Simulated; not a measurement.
# Hf2S: P on a S site

What does P on a S site do to the electrons of Hf2S (P6_3/mmc host)? The defect is relaxed in a supercell and its densities are compared with the perfect crystal's.

Program: an electronic-structure code. Level of theory: DFT PBE, scalar-relativistic, plane waves, PAW. These are calculated values, not measurements.

## (1) Starting point

The structure is hexagonal, space group P6_3/mmc (No. 194). Conventional cell: a = 3.374 Å, b = 3.374 Å, c = 11.717 Å, α = 90.00°, β = 90.00°, γ = 120.00°. Hf (site symmetry 3m) is surrounded by 3 S at 2.62 Å. S (site symmetry -6m2) has 6 Hf at 2.62 Å in its first shell of neighbours.

Structure file:

```cif
data_structure
_symmetry_space_group_name_H-M 'P 1'
_symmetry_Int_Tables_number 1
_cell_length_a 10.1228
_cell_length_b 10.1228
_cell_length_c 11.7174
_cell_angle_alpha 90.000
_cell_angle_beta 90.000
_cell_angle_gamma 120.000
_cell_volume 1039.84
loop_
_atom_site_label
_atom_site_type_symbol
_atom_site_fract_x
_atom_site_fract_y
_atom_site_fract_z
_atom_site_occupancy
Hf1 Hf 0.22222 0.11111 0.89981 1
Hf2 Hf 0.22222 0.44444 0.89981 1
Hf3 Hf 0.22222 0.77778 0.89981 1
Hf4 Hf 0.55556 0.11111 0.89981 1
Hf5 Hf 0.55556 0.44444 0.89981 1
Hf6 Hf 0.55556 0.77778 0.89981 1
Hf7 Hf 0.88889 0.11111 0.89981 1
Hf8 Hf 0.88889 0.44444 0.89981 1
Hf9 Hf 0.88889 0.77778 0.89981 1
Hf10 Hf 0.11111 0.22222 0.39981 1
Hf11 Hf 0.11111 0.55556 0.39981 1
Hf12 Hf 0.11111 0.88889 0.39981 1
Hf13 Hf 0.44444 0.22222 0.39981 1
Hf14 Hf 0.44444 0.55556 0.39981 1
Hf15 Hf 0.44444 0.88889 0.39981 1
Hf16 Hf 0.77778 0.22222 0.39981 1
Hf17 Hf 0.77778 0.55556 0.39981 1
Hf18 Hf 0.77778 0.88889 0.39981 1
Hf19 Hf 0.22222 0.11111 0.60019 1
Hf20 Hf 0.22222 0.44444 0.60019 1
Hf21 Hf 0.22222 0.77778 0.60019 1
Hf22 Hf 0.55556 0.11111 0.60019 1
Hf23 Hf 0.55556 0.44444 0.60019 1
Hf24 Hf 0.55556 0.77778 0.60019 1
Hf25 Hf 0.88889 0.11111 0.60019 1
Hf26 Hf 0.88889 0.44444 0.60019 1
Hf27 Hf 0.88889 0.77778 0.60019 1
Hf28 Hf 0.11111 0.22222 0.10019 1
Hf29 Hf 0.11111 0.55556 0.10019 1
Hf30 Hf 0.11111 0.88889 0.10019 1
Hf31 Hf 0.44444 0.22222 0.10019 1
Hf32 Hf 0.44444 0.55556 0.10019 1
Hf33 Hf 0.44444 0.88889 0.10019 1
Hf34 Hf 0.77778 0.22222 0.10019 1
Hf35 Hf 0.77778 0.55556 0.10019 1
Hf36 Hf 0.77778 0.88889 0.10019 1
S1 S 0.00000 0.00000 0.75000 1
S2 S 0.00000 0.33333 0.75000 1
S3 S 0.00000 0.66667 0.75000 1
S4 S 0.33333 0.00000 0.75000 1
S5 S 0.33333 0.33333 0.75000 1
S6 S 0.33333 0.66667 0.75000 1
S7 S 0.66667 0.00000 0.75000 1
S8 S 0.66667 0.33333 0.75000 1
S9 S 0.66667 0.66667 0.75000 1
S10 S 0.00000 0.00000 0.25000 1
S11 S 0.00000 0.33333 0.25000 1
S12 S 0.00000 0.66667 0.25000 1
S13 S 0.33333 0.00000 0.25000 1
S14 S 0.33333 0.33333 0.25000 1
S15 S 0.33333 0.66667 0.25000 1
S16 S 0.66667 0.00000 0.25000 1
S17 S 0.66667 0.33333 0.25000 1
S18 S 0.66667 0.66667 0.25000 1
```

The runs take a perfect supercell of 54 atoms; the defect goes to fractional position (0.000, 0.000, 0.750).

## (2) The perfect supercell

input.yaml reads:

```yaml
crystal:
  lattice:
    - [10.122821, 0.0, 0.0]
    - [-5.061411, 8.76662, 0.0]
    - [0.0, 0.0, 11.717407]
  atoms:
    - { symbol: Hf, position: [0.222222, 0.111111, 0.899812] }
    - { symbol: Hf, position: [0.222222, 0.444444, 0.899812] }
    - { symbol: Hf, position: [0.222222, 0.777778, 0.899812] }
    - { symbol: Hf, position: [0.555556, 0.111111, 0.899812] }
    - { symbol: Hf, position: [0.555556, 0.444444, 0.899812] }
    - { symbol: Hf, position: [0.555556, 0.777778, 0.899812] }
    - { symbol: Hf, position: [0.888889, 0.111111, 0.899812] }
    - { symbol: Hf, position: [0.888889, 0.444444, 0.899812] }
    - { symbol: Hf, position: [0.888889, 0.777778, 0.899812] }
    - { symbol: Hf, position: [0.111111, 0.222222, 0.399812] }
    - { symbol: Hf, position: [0.111111, 0.555556, 0.399812] }
    - { symbol: Hf, position: [0.111111, 0.888889, 0.399812] }
    - { symbol: Hf, position: [0.444444, 0.222222, 0.399812] }
    - { symbol: Hf, position: [0.444444, 0.555556, 0.399812] }
    - { symbol: Hf, position: [0.444444, 0.888889, 0.399812] }
    - { symbol: Hf, position: [0.777778, 0.222222, 0.399812] }
    - { symbol: Hf, position: [0.777778, 0.555556, 0.399812] }
    - { symbol: Hf, position: [0.777778, 0.888889, 0.399812] }
    - { symbol: Hf, position: [0.222222, 0.111111, 0.600188] }
    - { symbol: Hf, position: [0.222222, 0.444444, 0.600188] }
    - { symbol: Hf, position: [0.222222, 0.777778, 0.600188] }
    - { symbol: Hf, position: [0.555556, 0.111111, 0.600188] }
    - { symbol: Hf, position: [0.555556, 0.444444, 0.600188] }
    - { symbol: Hf, position: [0.555556, 0.777778, 0.600188] }
    - { symbol: Hf, position: [0.888889, 0.111111, 0.600188] }
    - { symbol: Hf, position: [0.888889, 0.444444, 0.600188] }
    - { symbol: Hf, position: [0.888889, 0.777778, 0.600188] }
    - { symbol: Hf, position: [0.111111, 0.222222, 0.100188] }
    - { symbol: Hf, position: [0.111111, 0.555556, 0.100188] }
    - { symbol: Hf, position: [0.111111, 0.888889, 0.100188] }
    - { symbol: Hf, position: [0.444444, 0.222222, 0.100188] }
    - { symbol: Hf, position: [0.444444, 0.555556, 0.100188] }
    - { symbol: Hf, position: [0.444444, 0.888889, 0.100188] }
    - { symbol: Hf, position: [0.777778, 0.222222, 0.100188] }
    - { symbol: Hf, position: [0.777778, 0.555556, 0.100188] }
    - { symbol: Hf, position: [0.777778, 0.888889, 0.100188] }
    - { symbol: S, position: [0.0, 0.0, 0.75] }
    - { symbol: S, position: [0.0, 0.333333, 0.75] }
    - { symbol: S, position: [0.0, 0.666667, 0.75] }
    - { symbol: S, position: [0.333333, 0.0, 0.75] }
    - { symbol: S, position: [0.333333, 0.333333, 0.75] }
    - { symbol: S, position: [0.333333, 0.666667, 0.75] }
    - { symbol: S, position: [0.666667, 0.0, 0.75] }
    - { symbol: S, position: [0.666667, 0.333333, 0.75] }
    - { symbol: S, position: [0.666667, 0.666667, 0.75] }
    - { symbol: S, position: [0.0, 0.0, 0.25] }
    - { symbol: S, position: [0.0, 0.333333, 0.25] }
    - { symbol: S, position: [0.0, 0.666667, 0.25] }
    - { symbol: S, position: [0.333333, 0.0, 0.25] }
    - { symbol: S, position: [0.333333, 0.333333, 0.25] }
    - { symbol: S, position: [0.333333, 0.666667, 0.25] }
    - { symbol: S, position: [0.666667, 0.0, 0.25] }
    - { symbol: S, position: [0.666667, 0.333333, 0.25] }
    - { symbol: S, position: [0.666667, 0.666667, 0.25] }
basis:
  ecutwfc: 420
  fft_grid_basis: typed
kpoints:
  mp_grid: { grid: [3, 3, 1] }
hamiltonian:
  xc: pbe
  pseudopotentials: { kind: paw }
scf:
  occupations: { method: gaussian, width: 0.05 }
output:
  forces: true
  stress: false
  eigenvalues: true
  bader: false
  write_density: true
  volumetric_format: npy
```

Command:

```bash
$ dft run input.yaml --threads 8 --pin off --max-ram 16384MiB --backend cpu --events-out ev --progress --plain --runs-dir out
```

The program printed (excerpt; [...] marks lines left out):

```text
Warning: the atoms were moved onto the symmetric positions of the space group found under crystal.symmetry.tolerance 1.0e-5 (fractional; no operation is sought that the atoms, as they stand in a round, miss by more than twice it, and no atom is moved by as much as it), and the run uses [...]
Warning: RAYON_NUM_THREADS=8 ignored (pool sized by the plan → 8); use --threads N
[...]
Pseudopotentials: kind: paw
Pseudopotential: Hf, paw, valence charge 26, recommended cutoff 420 eV (normal), Hf.paw
Pseudopotential: S, paw, valence charge 6, recommended cutoff 420 eV (normal), S.paw
Functional definition: PBE
[...]
Crystal: 54 atoms, lattice volume = 1039.837 Å³
Basis set: ecut = 420 eV, 20271 PW (Γ), exchange–correlation on 144×144×160 points (8 copies of the dense FFT grid, shifted against one another)
[...]
SCF iter   8: F=-582260.281811 eV  HF=-582260.281811 eV  |F-HF|=0.00e0  |Δ(HF+E_count)|=   1.10e-7  Δρ=8.13e-7  dr2=6.14e-9  ethr=9.58e-12  ⟨swp⟩=9.3  Hψ=7453  notcnv=0
[...]
SCF converged after 8 iterations
Free energy (F): -582260.281811 eV
[...]
E sigma→0 (E₀):  -582260.271573 eV
Entropy (-TS):   -0.020476 eV (-0.379 meV/atom)
Fermi energy:    18.498430 eV
[...]
--- Forces (eV/Å), atoms counted from 1 ---
  atom   1  Hf     0.00000000    -0.00000000     0.07336383
  atom   2  Hf     0.00000000    -0.00000000     0.07336383
  atom   3  Hf     0.00000000    -0.00000000     0.07336383
  atom   4  Hf     0.00000000    -0.00000000     0.07336383
  atom   5  Hf     0.00000000    -0.00000000     0.07336383
  atom   6  Hf     0.00000000    -0.00000000     0.07336383
  atom   7  Hf     0.00000000    -0.00000000     0.07336383
  atom   8  Hf     0.00000000    -0.00000000     0.07336383
[...]
--- Band table (eV) ---
[...]
```

It took 14 s on 8 threads of Intel Xeon Platinum 8488C (Sapphire Rapids), shared host; peak memory 7.5 GiB.

## (3) Relaxing the defect cell


Changes to input.yaml since step 2:

```diff
@@ -6,3 +6,3 @@
   atoms:
-    - { symbol: Hf, position: [0.222222, 0.111111, 0.899812] }
+    - { symbol: Hf, position: [0.2314804237, 0.1106068817, 0.8959638719], spin: 0.5 }
     - { symbol: Hf, position: [0.222222, 0.444444, 0.899812] }
@@ -12,5 +12,5 @@
     - { symbol: Hf, position: [0.555556, 0.777778, 0.899812] }
-    - { symbol: Hf, position: [0.888889, 0.111111, 0.899812] }
+    - { symbol: Hf, position: [0.8899699625, 0.1105749537, 0.9048425162], spin: 0.5 }
     - { symbol: Hf, position: [0.888889, 0.444444, 0.899812] }
-    - { symbol: Hf, position: [0.888889, 0.777778, 0.899812] }
+    - { symbol: Hf, position: [0.8918563755, 0.779361958, 0.8952254901], spin: 0.5 }
     - { symbol: Hf, position: [0.111111, 0.222222, 0.399812] }
@@ -24,3 +24,3 @@
     - { symbol: Hf, position: [0.777778, 0.888889, 0.399812] }
-    - { symbol: Hf, position: [0.222222, 0.111111, 0.600188] }
+    - { symbol: Hf, position: [0.214366247, 0.1028298196, 0.6026720456], spin: 0.5 }
     - { symbol: Hf, position: [0.222222, 0.444444, 0.600188] }
@@ -30,5 +30,5 @@
     - { symbol: Hf, position: [0.555556, 0.777778, 0.600188] }
-    - { symbol: Hf, position: [0.888889, 0.111111, 0.600188] }
+    - { symbol: Hf, position: [0.8886188979, 0.108383602, 0.6002985089], spin: 0.5 }
     - { symbol: Hf, position: [0.888889, 0.444444, 0.600188] }
-    - { symbol: Hf, position: [0.888889, 0.777778, 0.600188] }
+    - { symbol: Hf, position: [0.8892183502, 0.7836391865, 0.6040457033], spin: 0.5 }
     - { symbol: Hf, position: [0.111111, 0.222222, 0.100188] }
@@ -42,3 +42,3 @@
     - { symbol: Hf, position: [0.777778, 0.888889, 0.100188] }
-    - { symbol: S, position: [0.0, 0.0, 0.75] }
+    - { symbol: P, position: [-0.0026650244, 0.0003005257, 0.7485027389], spin: 0.5 }
     - { symbol: S, position: [0.0, 0.333333, 0.75] }
@@ -60,2 +60,4 @@
     - { symbol: S, position: [0.666667, 0.666667, 0.25] }
+magnetization:
+  spin_polarized: true
 basis:
@@ -73,5 +75,10 @@
   stress: false
-  eigenvalues: true
+  eigenvalues: false
   bader: false
-  write_density: true
+  write_density: false
   volumetric_format: npy
+  populations: true
+relax:
+  adjacent_minimum: "off"
+  max_steps: 30
+  f_tol: 0.05
```

Command:

```bash
$ dft run input.yaml --threads 8 --pin off --max-ram 16384MiB --backend cpu --events-out ev --progress --plain --runs-dir out
```

The program printed:

```text
settings of this run that can trade accuracy for cost: output.eigenvalues: false. Do not mix this run's numbers with those of runs without the same settings; the input reference describes each key
Warning: RAYON_NUM_THREADS=8 ignored (pool sized by the plan → 8); use --threads N
Engine: dft, x86_64-unknown-linux-gnu
[... 2 set-up lines as earlier in the session ...]
Pseudopotential: P, paw, valence charge 5, recommended cutoff 420 eV (normal), P.paw
[... 2 set-up lines as earlier in the session ...]
  parameter kappa = 0.804
  parameter beta = 0.06672455060314922
  exchange = pbe_x(kappa = kappa, mu = beta*pi^2/3)
  correlation = pbe_c(beta = beta)
Crystal: 54 atoms, lattice volume = 1039.837 Å³
Basis set: ecut = 420 eV, 20271 PW (Γ), exchange–correlation on 144×144×160 points (8 copies of the dense FFT grid, shifted against one another)
Bands: 628, of which v1, the nominal top of the filled ones, is band 522 counted from 1 (521 counted from 0)
Symmetry: 1 space group operations
Space group: P1 (ITA 1), of the structure as read, at distance tolerance 1.0e-4 Å
Magnetic group: BNS 1.1 (UNI 1), of the structure as read, at distance tolerance 1.0e-4 Å
k-points: 5 of 9 (time reversal used)
Non-local potential: Hf, projectors of the file, l = 0: 3, l = 1: 2, l = 2: 2, l = 3: 3
Non-local potential: P, projectors of the file, l = 0: 2, l = 1: 2, l = 2: 2
Non-local potential: S, projectors of the file, l = 0: 2, l = 1: 2, l = 2: 2
PAW form: soft (Blöchl's): semilocal exchange-correlation on the pseudo side does not see the compensation charge
PAW one-centre angular grid: Hf, 590 points (default); XC on 64 Gauss nodes
PAW one-centre angular grid: P, 110 points (default); XC on 64 Gauss nodes
PAW one-centre angular grid: S, 110 points (default); XC on 64 Gauss nodes
Initial density: superposition of atomic densities (chi_scale 0.1, normalization cell, long waves kept (reshape's long-wave potential 0.16 eV rms))
Starting moments: Σ|m| = 3.5 μB on 7 of 54 sites
Initial wavefunctions: pseudopotential atomic-orbital guess
Functional: x = pbe(κ = 0.804, μ = 0.2195149727645171), c = pbe(β = 0.06672455060314922)
SCF iter   1: F=—  HF=-582160.679090 eV  |F-HF|=—  |Δ(HF+E_count)|=         —  Δρ=3.43e-2 (↑3.39e-2 ↓3.43e-2)  dr2=2.43e2  dr2_m=1.07e-1  M=0.866 μB ∫|m|=1.602 μB  β_m=0.30  ethr=3.10e-3  ⟨swp⟩=5.3  Hψ=18574  notcnv=0  defer=284
Mixer restart at iter 1: flushing history
preconditioner: auto → Kerker (q_TF=auto, 2.730 Å⁻¹)  [metal: Δε(μ)=0.024 eV  Ē_g=17.001 eV  σ=0.050 eV  W_gap=0.27  n_scr=364 (ndim 8)  ℏωp=35.9 eV  f_vac=0.000  D(μ)=16.78/eV (n_scr^D=84)]
spin=Collinear: Kerker preconditioning applied to the charge; magnetization (m = ρ↑ − ρ↓) channel mixes plain (no charge-response kernel on spin).
SCF iter   2: F=—  HF=-582145.242221 eV  |F-HF|=—  |Δ(HF+E_count)|=    1.54e1  Δρ=2.60e-2 (↑2.56e-2 ↓2.60e-2)  dr2=1.56e2  dr2_m=6.30e-2  M=0.778 μB ∫|m|=1.350 μB  β_m=0.65  ethr=3.10e-3  ⟨swp⟩=2.0  Hψ=7401  notcnv=0  defer=931
SCF iter   3: F=—  HF=-582116.133399 eV  |F-HF|=—  |Δ(HF+E_count)|=    2.91e1  Δρ=8.17e-3 (↑7.96e-3 ↓8.17e-3)  dr2=1.35e1  dr2_m=2.35e-3  M=0.020 μB ∫|m|=0.480 μB  β_m=0.79  ethr=3.10e-3  ⟨swp⟩=3.7  Hψ=10938  notcnv=0  defer=931
SCF iter   4: F=—  HF=-582114.010794 eV  |F-HF|=—  |Δ(HF+E_count)|=    2.12e0  Δρ=4.64e-3 (↑4.60e-3 ↓4.64e-3)  dr2=1.06e0  dr2_m=9.04e-4  M=-0.048 μB ∫|m|=0.093 μB  β_m=0.65  ethr=1.29e-3  ⟨swp⟩=3.2  Hψ=11228  notcnv=0  defer=974
SCF iter   5: F=—  HF=-582113.198319 eV  |F-HF|=—  |Δ(HF+E_count)|=   8.12e-1  Δρ=2.66e-3 (↑2.64e-3 ↓2.66e-3)  dr2=4.96e-1  dr2_m=4.92e-4  M=-0.038 μB ∫|m|=0.069 μB  β_m=0.76  ethr=1.01e-4  ⟨swp⟩=2.0  Hψ=11585  notcnv=0  defer=974
SCF iter   6: F=—  HF=-582113.163097 eV  |F-HF|=—  |Δ(HF+E_count)|=   3.52e-2  Δρ=8.56e-4 (↑8.32e-4 ↓8.56e-4)  dr2=1.03e-1  dr2_m=1.70e-5  M=0.003 μB ∫|m|=0.026 μB  β_m=0.88  ethr=4.75e-5  ⟨swp⟩=2.0  Hψ=10070  notcnv=0  defer=974
[... 127 lines left out ...]
    - { symbol: Hf, position: [0.11120072467693914, 0.22222887938160674, 0.10032609718998442] }
    - { symbol: Hf, position: [0.1108910807435812, 0.5553232223049541, 0.09991197351937839] }
    - { symbol: Hf, position: [0.11119594877159855, 0.8887618045077731, 0.1003247129719647] }
    - { symbol: Hf, position: [0.44474432324592245, 0.2222610944400713, 0.09956143221379453] }
    - { symbol: Hf, position: [0.4446231703302345, 0.5553301312861356, 0.09989474563920496] }
    - { symbol: Hf, position: [0.4446430206418413, 0.8890911860353448, 0.09989652632136825] }
    - { symbol: Hf, position: [0.7777245931134773, 0.22226296372485402, 0.09956790414000986] }
    - { symbol: Hf, position: [0.7777186898712116, 0.5552432042558668, 0.09955317212686458] }
    - { symbol: Hf, position: [0.7777428000901196, 0.8887603783432304, 0.10032511300215703] }
    - { symbol: P, position: [4.7026850858146506e-5, -6.72770325092939e-5, 0.7500305056385808] }
    - { symbol: S, position: [0.0001637553890960486, 0.3334320301208327, 0.7500278206987586] }
    - { symbol: S, position: [0.00017985537354753278, 0.6665049868468497, 0.7500261109369284] }
    - { symbol: S, position: [0.3334572284647251, -0.00019163181748202966, 0.7500613412617546] }
    - { symbol: S, position: [0.3334708398116164, 0.33345590757165294, 0.7500287055771588] }
    - { symbol: S, position: [0.33337953214896565, 0.6665966821804089, 0.7500101495367436] }
    - { symbol: S, position: [0.6665202404788889, -0.0001999183843045007, 0.7500291137318522] }
    - { symbol: S, position: [0.6667301739350053, 0.3332694637061584, 0.7500378221455972] }
    - { symbol: S, position: [0.6665218062495131, 0.6665070225230041, 0.750034699973799] }
    - { symbol: S, position: [5.8430220737584686e-5, -7.432533451592106e-5, 0.250012716073577] }
    - { symbol: S, position: [-0.00041859197095051037, 0.33319615801364466, 0.25003148879106096] }
    - { symbol: S, position: [-0.00042411495150940226, 0.6661539505770387, 0.2500252041392185] }
    - { symbol: S, position: [0.33380164152642794, 0.00037428979775431566, 0.2500351831922396] }
    - { symbol: S, position: [0.33380146894916607, 0.3332095020012951, 0.25001978547119497] }
    - { symbol: S, position: [0.33339621459051627, 0.6665988059967095, 0.2500412300552666] }
    - { symbol: S, position: [0.6667607513539248, 0.00038560197409508954, 0.25001504649328066] }
    - { symbol: S, position: [0.6667207519928331, 0.33326225880792854, 0.2500386821533216] }
    - { symbol: S, position: [0.6667610967428175, 0.666148347793184, 0.2500123761892272] }
--- Löwdin populations: 54 sites ---
  site symbol       q [e]    m [muB]
     0     Hf     25.7845     0.0000
     1     Hf     25.7865     0.0000
     2     Hf     25.7865     0.0000
     3     Hf     25.7957     0.0000
     4     Hf     25.7957    -0.0000
     5     Hf     25.7865     0.0000
     6     Hf     25.7846    -0.0000
     7     Hf     25.7957    -0.0000
     8     Hf     25.7845     0.0000
     9     Hf     25.7925    -0.0000
    10     Hf     25.7940    -0.0000
    11     Hf     25.7925     0.0000
    12     Hf     25.7937    -0.0000
    13     Hf     25.7940     0.0000
    14     Hf     25.7940    -0.0000
    15     Hf     25.7937    -0.0000
    16     Hf     25.7937    -0.0000
    17     Hf     25.7925    -0.0000
    18     Hf     25.7844     0.0000
    19     Hf     25.7865     0.0000
    20     Hf     25.7864     0.0000
    21     Hf     25.7956     0.0000
    22     Hf     25.7957    -0.0000
    23     Hf     25.7865     0.0000
    24     Hf     25.7845     0.0000
    25     Hf     25.7956    -0.0000
    26     Hf     25.7844     0.0000
    27     Hf     25.7925    -0.0000
    28     Hf     25.7940     0.0000
    29     Hf     25.7925    -0.0000
    30     Hf     25.7936     0.0000
    31     Hf     25.7940    -0.0000
    32     Hf     25.7940     0.0000
    33     Hf     25.7937     0.0000
    34     Hf     25.7937    -0.0000
    35     Hf     25.7925    -0.0000
    36      P      5.3062    -0.0000
    37      S      6.1543    -0.0000
    38      S      6.1543    -0.0000
    39      S      6.1543    -0.0000
    40      S      6.1543    -0.0000
    41      S      6.1674    -0.0000
    42      S      6.1543    -0.0000
    43      S      6.1565     0.0000
    44      S      6.1543    -0.0000
    45      S      6.1608     0.0000
    46      S      6.1632     0.0000
    47      S      6.1632     0.0000
    48      S      6.1633     0.0000
    49      S      6.1633     0.0000
    50      S      6.1660    -0.0000
    51      S      6.1632     0.0000
    52      S      6.1595     0.0000
    53      S      6.1632     0.0000
  spilling = 0.004312 (of n_electrons = 1043.000000)
settings of this run that can trade accuracy for cost: output.eigenvalues: false. Do not mix this run's numbers with those of runs without the same settings; the input reference describes each key
```

Run time: 10 min. Hardware: 8 threads of Intel Xeon Platinum 8488C (Sapphire Rapids), shared host; peak memory 8.2 GiB.

```
step  energy from step 1 (eV)  largest force component (eV/Å)
   1                    0.000                           1.098
   2                    0.098                           0.959
   3                   -0.202                           0.121
   4                   -0.206                           0.004
```

(Continued in part 2 of 3.)
